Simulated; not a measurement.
GaAs:

```
As Ga
1.0
     3.99359    0.00000    0.00000
    -1.99680    3.45855    0.00000
     0.00000    0.00000    6.58611
As Ga
2 2
Direct
  0.66667 0.33333 0.87402
  0.33333 0.66667 0.37402
  0.66667 0.33333 0.49998
  0.33333 0.66667 0.99998
```

Measurements of this composition are mostly on another form, of space group No. 216.

Base run:

| Quantity | Value |
| --- | --- |
| Program | unnamed code |
| Functional | PBE |
| Potentials or basis | built-in PAW earlier set |
| Cutoff | 1300 eV |
| Density cutoff | 10400 eV |
| k mesh | 8 × 8 × 4 |
| Occupations | fermi-dirac, width 0.05 eV |
| Spin | no spin polarisation |

Its results: band gap on the k mesh 0.47 eV, direct; pressure 2.7 GPa; largest force 0.014 eV/Å.

Q: The run is repeated on the same cell with these changes: potentials or basis from built-in PAW earlier set to built-in PAW; cutoff from 1300 eV to 420 eV (not typed: the program's choice for these potentials); k mesh from 8 × 8 × 4 to 3 × 3 × 2; valence electrons from 72 to 56. What comes out?

A: Band gap on the k mesh 0.45 eV, direct; pressure 3.4 GPa; largest force 0.061 eV/Å.

Caveats: some runs use coarse meshes; odd divisions of the mesh miss points on the zone boundary, where band edges often lie, so the gap on the mesh can be too wide (some runs).

Wall times with 4 atoms in the input: PBE single point, 1.4 s; PBE band structure, 1.7 min. They ran on 2 threads of Arm Neoverse V1. Launch command: `dft run input.yaml --threads 2 --pin off --max-ram 5120MiB --backend cpu --events-out ev --progress --plain --runs-dir out`. Each time covers all that its run computed. The hosts were shared with other jobs. The program was a development build.
